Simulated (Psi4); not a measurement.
**C2H3Br (vinyl bromide): B3LYP/aug-cc-pVDZ**

What is the vertical singlet–triplet gap of C2H3Br (vinyl bromide) at B3LYP/aug-cc-pVDZ? 

The calculation is run with Psi4 1.11.

**Experimental background.**

NIST CCCBDB quotes, for the gas: dipole moment 1.42 D.

The runs below are set against these values where they give the same quantity.

## (1) The molecule

The species is C2H3Br (6 atoms), meant as a singlet with charge 0. SMILES: `C=CBr`. The coordinates come from a PBE0-D4/def2-TZVP relaxation.

Bond lengths: C1–C2 1.319 Å, C2–Br3 1.881 Å, C1–H4 1.083 Å, C1–H5 1.084 Å, C2–H6 1.082 Å. Angles: C1–C2–Br3 123.4°, C1–C2–H6 124.1°, Br3–C2–H6 112.6°, C2–C1–H4 122.5°, C2–C1–H5 119.4°, H4–C1–H5 118.1°.

## (2) Energy and forces at B3LYP/aug-cc-pVDZ

The input, c2h3br.xyz:

```xyz
6
C2H3Br
C     -0.550460     0.207600    -0.473000
C      0.418150     0.025740     0.403150
Br     1.201850    -1.649360     0.746820
H     -0.963860    -0.603240    -1.059290
H     -0.955390     1.202650    -0.619610
H      0.849720     0.816610     1.001930
```

The input, c2h3br.py:

```python
import psi4

psi4.set_memory(1600000000)
psi4.set_num_threads(1)
psi4.set_output_file('psi4.out', False)

with open('c2h3br.xyz') as f:
    atoms = ''.join(f.readlines()[2:])
m = psi4.geometry('0 1\n' + atoms + 'symmetry c1')

psi4.set_options({
    'basis': 'aug-cc-pVDZ',
    'puream': True,
    'e_convergence': 1e-09,
    'd_convergence': 1e-08,
    'scf_type': 'pk',
    'dft_radial_points': 99,
    'dft_spherical_points': 590,
})

result, w = psi4.gradient('b3lyp', return_wfn=True)
psi4.oeprop(w, 'WIBERG_LOWDIN_INDICES', 'LOWDIN_CHARGES', 'QUADRUPOLE')
print('gradient / Eh bohr^-1')
print(result.np.round(6))
print(f'energy = {w.energy():.10f} Eh')
for k, v in sorted(psi4.core.scalar_variables().items()):
    print(f'{k:45s} {v:18.10f}')
```

Started as:

```sh
python c2h3br.py
```

psi4.out (excerpt; [...] marks lines left out):

```text
[...]
  Running in c1 symmetry.
[...]
  Nuclear repulsion =  145.186770947368899
[...]
  Multiplicity = 1
[...]
  Nalpha       = 25
  Nbeta        = 25
[...]
    Number of basis functions: 109
[...]
   @RKS iter   1: -2651.76552765237329   -1.41556e+00   8.37189e-03 DIIS/ADIIS
[...]
   @RKS iter  12: -2652.15574356651223    9.09495e-13   3.02370e-09 DIIS
[...]
    Orbital Energies [Eh]
    ---------------------
    Doubly Occupied:
       1A   -482.887259     2A    -62.538856     3A    -56.355721
       4A    -56.352490     5A    -56.352292     6A    -10.249396
       7A    -10.205490     8A     -8.720165     9A     -6.549866
      10A     -6.537895    11A     -6.537296    12A     -2.660379
      13A     -2.656956    14A     -2.656508    15A     -2.646956
      16A     -2.646956    17A     -0.842411    18A     -0.749482
      19A     -0.588518    20A     -0.489615    21A     -0.451137
      22A     -0.376993    23A     -0.352298    24A     -0.296660
      25A     -0.265583
[...]
  @RKS Final Energy: -2652.15574356651223
   => Energetics <=
    Nuclear Repulsion Energy =            145.1867709473688990
    One-Electron Energy =               -3974.3112679216892502
    Two-Electron Energy =                1260.0422768075154636
    DFT Exchange-Correlation Energy =     -83.0735233997072839
    Empirical Dispersion Energy =           0.0000000000000000
    VV10 Nonlocal Energy =                  0.0000000000000000
    Total Energy =                      -2652.1557435665122284
[...]
  -Total Gradient:
     Atom            X                  Y                   Z
    ------   -----------------  -----------------  -----------------
       1        0.007421172645    -0.001489232651     0.006689217004
       2       -0.004225887655    -0.003760730317    -0.004910970114
       3       -0.005156648149     0.010046788747    -0.002494562809
       4        0.002112409145     0.003118925876     0.002751539941
       5        0.001995607985    -0.004276784747     0.000872370634
       6       -0.002146747771    -0.003640568276    -0.002908066605
[...]
 Multipole Moments:
 ------------------------------------------------------------------------------------
     Multipole            Electronic (a.u.)      Nuclear  (a.u.)        Total (a.u.)
 ------------------------------------------------------------------------------------
 L = 1.  Multiply by 2.5417464519 to convert [e a0] to [Debye]
 Dipole X            :          5.9805557           -6.2451275           -0.2645718
 Dipole Y            :         -8.0663520            8.5521462            0.4857942
 Dipole Z            :          3.7499974           -3.8850681           -0.1350707
 Magnitude           :                                                    0.5694193
 L = 2.  Multiply by 1.3450342976 to convert [e a0^2] to [Debye ang]
 Quadrupole XX       :       -108.2183193           85.2838782          -22.9344411
 Quadrupole XY       :         91.9690209          -92.9312894           -0.9622685
[...]
```

The script printed:

```text
gradient / Eh bohr^-1
[[ 0.007421 -0.001489  0.006689]
 [-0.004226 -0.003761 -0.004911]
 [-0.005157  0.010047 -0.002495]
 [ 0.002112  0.003119  0.002752]
 [ 0.001996 -0.004277  0.000872]
 [-0.002147 -0.003641 -0.002908]]
energy = -2652.1557435665 Eh
CURRENT ENERGY                                  -2652.1557435665
CURRENT REFERENCE ENERGY                        -2652.1557435665
DD SOLVATION ENERGY                                 0.0000000000
DFT FUNCTIONAL TOTAL ENERGY                     -2652.1557435665
DFT TOTAL ENERGY                                -2652.1557435665
DFT VV10 ENERGY                                     0.0000000000
DFT XC ENERGY                                     -83.0735233997
GRID ELECTRONS ALPHA                               25.0000001577
GRID ELECTRONS BETA                                25.0000001577
GRID ELECTRONS TOTAL                               50.0000003155
NUCLEAR REPULSION ENERGY                          145.1867709474
ONE-ELECTRON ENERGY                             -3974.3112679217
PCM POLARIZATION ENERGY                             0.0000000000
PE ENERGY                                           0.0000000000
SCF ITERATION ENERGY                            -2652.1557435665
SCF ITERATIONS                                     12.0000000000
SCF TOTAL ENERGY                                -2652.1557435665
TWO-ELECTRON ENERGY                              1260.0422768075
XC GRID RADIAL POINTS                              99.0000000000
XC GRID SPHERICAL POINTS                          590.0000000000
XC GRID TOTAL POINTS                           336908.0000000000
```

Run time: 2.2 min. Hardware: 1 thread of Intel Xeon at 2.70GHz, shared host; peak memory 0.76 GiB.

## (3) The triplet

The input, job.json:

```json
{
  "schema_name": "qcschema_input",
  "schema_version": 1,
  "molecule": {
    "schema_name": "qcschema_molecule",
    "schema_version": 2,
    "symbols": ["C", "C", "Br", "H", "H", "H"],
    "geometry": [-1.04021864, 0.39230714, -0.89384046, 0.79018898, 0.04864155, 0.76184309, 2.27116734, -3.11683868, 1.41128526, -1.82143142, -1.13995839, -2.00176799, -1.80542544, 2.27267912, -1.1708932, 1.60573808, 1.54316925, 1.8933733],
    "molecular_charge": 0,
    "molecular_multiplicity": 3,
    "fix_symmetry": "c1",
    "fix_com": true,
    "fix_orientation": true
  },
  "driver": "gradient",
  "model": {
    "method": "b3lyp",
    "basis": "aug-cc-pVDZ"
  },
  "keywords": {
    "reference": "uks",
    "puream": true,
    "e_convergence": 1e-09,
    "d_convergence": 1e-08,
    "scf_type": "pk",
    "dft_radial_points": 99,
    "dft_spherical_points": 590,
    "maxiter": 100,
    "scf_properties": ["WIBERG_LOWDIN_INDICES", "MULLIKEN_CHARGES", "DIPOLE"]
  }
}
```

Started as:

```sh
psi4 --qcschema job.json -n 1 --memory 1600MB
```

stdout (excerpt; [...] marks lines left out):

```text
[...]
  Running in c1 symmetry.
[...]
  Nuclear repulsion =  145.186771132796622
[...]
  Multiplicity = 3
[...]
  Nalpha       = 26
  Nbeta        = 24
[...]
    Number of basis functions: 109
[...]
   @UKS iter   1: -2651.22787901788070   -8.77907e-01   1.03279e-02 DIIS/ADIIS
[...]
   @UKS iter  14: -2652.00085702341448   -8.18545e-12   8.52112e-09 DIIS
[...]
   @S^2 Observed:                2.007271614E+00
[...]
  @UKS Final Energy: -2652.00085702341448
   => Energetics <=
    Nuclear Repulsion Energy =            145.1867711327966219
    One-Electron Energy =               -3973.4634539581957142
    Two-Electron Energy =                1259.3720246817943007
    DFT Exchange-Correlation Energy =     -83.0961988798097337
    Empirical Dispersion Energy =           0.0000000000000000
    VV10 Nonlocal Energy =                  0.0000000000000000
    Total Energy =                      -2652.0008570234144827
[...]
 Multipole Moments:
 ------------------------------------------------------------------------------------
     Multipole            Electronic (a.u.)      Nuclear  (a.u.)        Total (a.u.)
 ------------------------------------------------------------------------------------
 L = 1.  Multiply by 2.5417464519 to convert [e a0] to [Debye]
 Dipole X            :        -76.0073707           75.9695602           -0.0378105
 Dipole Y            :        104.0247718         -103.7677717            0.2570001
 Dipole Z            :        -47.2981772           47.3237120            0.0255348
 Magnitude           :                                                    0.2610186
[...]
  -Total Gradient:
     Atom            X                  Y                   Z
    ------   -----------------  -----------------  -----------------
       1        0.137904601242    -0.016782414258     0.126918396952
       2       -0.146249550299     0.023591218355    -0.133213865101
       3        0.005513848776    -0.005430480929     0.003937253436
       4        0.003274326962     0.000392887851     0.003202238499
       5        0.003038828232    -0.002168244815     0.002367192776
       6       -0.003482084889     0.000395371433    -0.003211642400
[...]
```

The result, in JSON:

```text
{
 "driver": "gradient",
 "model": {
  "method": "b3lyp",
  "basis": "aug-cc-pVDZ"
 },
 "success": true,
 "return_result": [0.13790460124187157, -0.016782414258450243, 0.12691839695154813, -0.14624955029900374, 0.023591218355129687, -0.1332138651006553, 0.005513848775609051, -0.005430480929081938, 0.003937253436170737, 0.0032743269616049286, 0.00039288785128362147, 0.0032022384988624614, 0.0030388282319855978, -0.0021682448148432204, 0.00236719277639315, -0.0034820848887292116, 0.0003953714329631153, -0.003211642400263684],
 "properties": {
  "calcinfo_nbasis": 109,
  "calcinfo_nmo": 109,
  "calcinfo_nalpha": 26,
  "calcinfo_nbeta": 24,
  "calcinfo_natom": 6,
  "nuclear_repulsion_energy": 145.18677113279662,
  "return_energy": -2652.0008570234145,
  "return_gradient": [0.13790460124187157, -0.016782414258450243, 0.12691839695154813, -0.14624955029900374, 0.023591218355129687, -0.1332138651006553, 0.005513848775609051, -0.005430480929081938, 0.003937253436170737, 0.0032743269616049286, 0.00039288785128362147, 0.0032022384988624614, 0.0030388282319855978, -0.0021682448148432204, 0.00236719277639315, -0.0034820848887292116, 0.0003953714329631153, -0.003211642400263684],
  "scf_one_electron_energy": -3973.4634539581957,
  "scf_two_electron_energy": 1259.3720246817943,
  "scf_xc_energy": -83.09619887980973,
  "scf_dipole_moment": [-0.03781052764917092, 0.2570001391250827, 0.02553477566060991],
  "scf_total_energy": -2652.0008570234145,
  "scf_total_gradient": [0.13790460124187157, -0.016782414258450243, 0.12691839695154813, -0.14624955029900374, 0.023591218355129687, -0.1332138651006553, 0.005513848775609051, -0.005430480929081938, 0.003937253436170737, 0.0032743269616049286, 0.00039288785128362147, 0.0032022384988624614, 0.0030388282319855978, -0.0021682448148432204, 0.00236719277639315, -0.0034820848887292116, 0.0003953714329631153, -0.003211642400263684],
  "scf_iterations": 14
 }
}
```

Run time: 2.3 min. Hardware: 1 thread of Intel Xeon at 2.70GHz, shared host; peak memory 0.76 GiB.

## (4) Outcome

At B3LYP/aug-cc-pVDZ:

```
                                        quantity           value
                           singlet: total energy  -2652.15574 Eh
                          singlet: dipole moment          1.45 D
                            singlet: HOMO energy        -7.23 eV
                            singlet: LUMO energy        -0.70 eV
                          singlet: HOMO–LUMO gap         6.53 eV
               singlet: largest force on an atom      0.595 eV/Å
                           triplet: total energy  -2652.00086 Eh
                          triplet: dipole moment          0.66 D
     triplet: HOMO energy (highest over α and β)        -3.31 eV
                                   triplet: ⟨S²⟩           2.007
               triplet: largest force on an atom     10.245 eV/Å
vertical energy of the triplet above the singlet        4.215 eV
```

What this shows: At this shape the triplet lies 4.21 eV (97 kcal/mol) above the singlet. The largest force (singlet) is 0.59 eV/Å: the shape isn't a stationary point for this species at this level. At B3LYP/aug-cc-pVDZ: Experiment gives 1.42 D for the dipole moment (NIST CCCBDB), so the computed value is 0.03 D (1.9 %) too high.
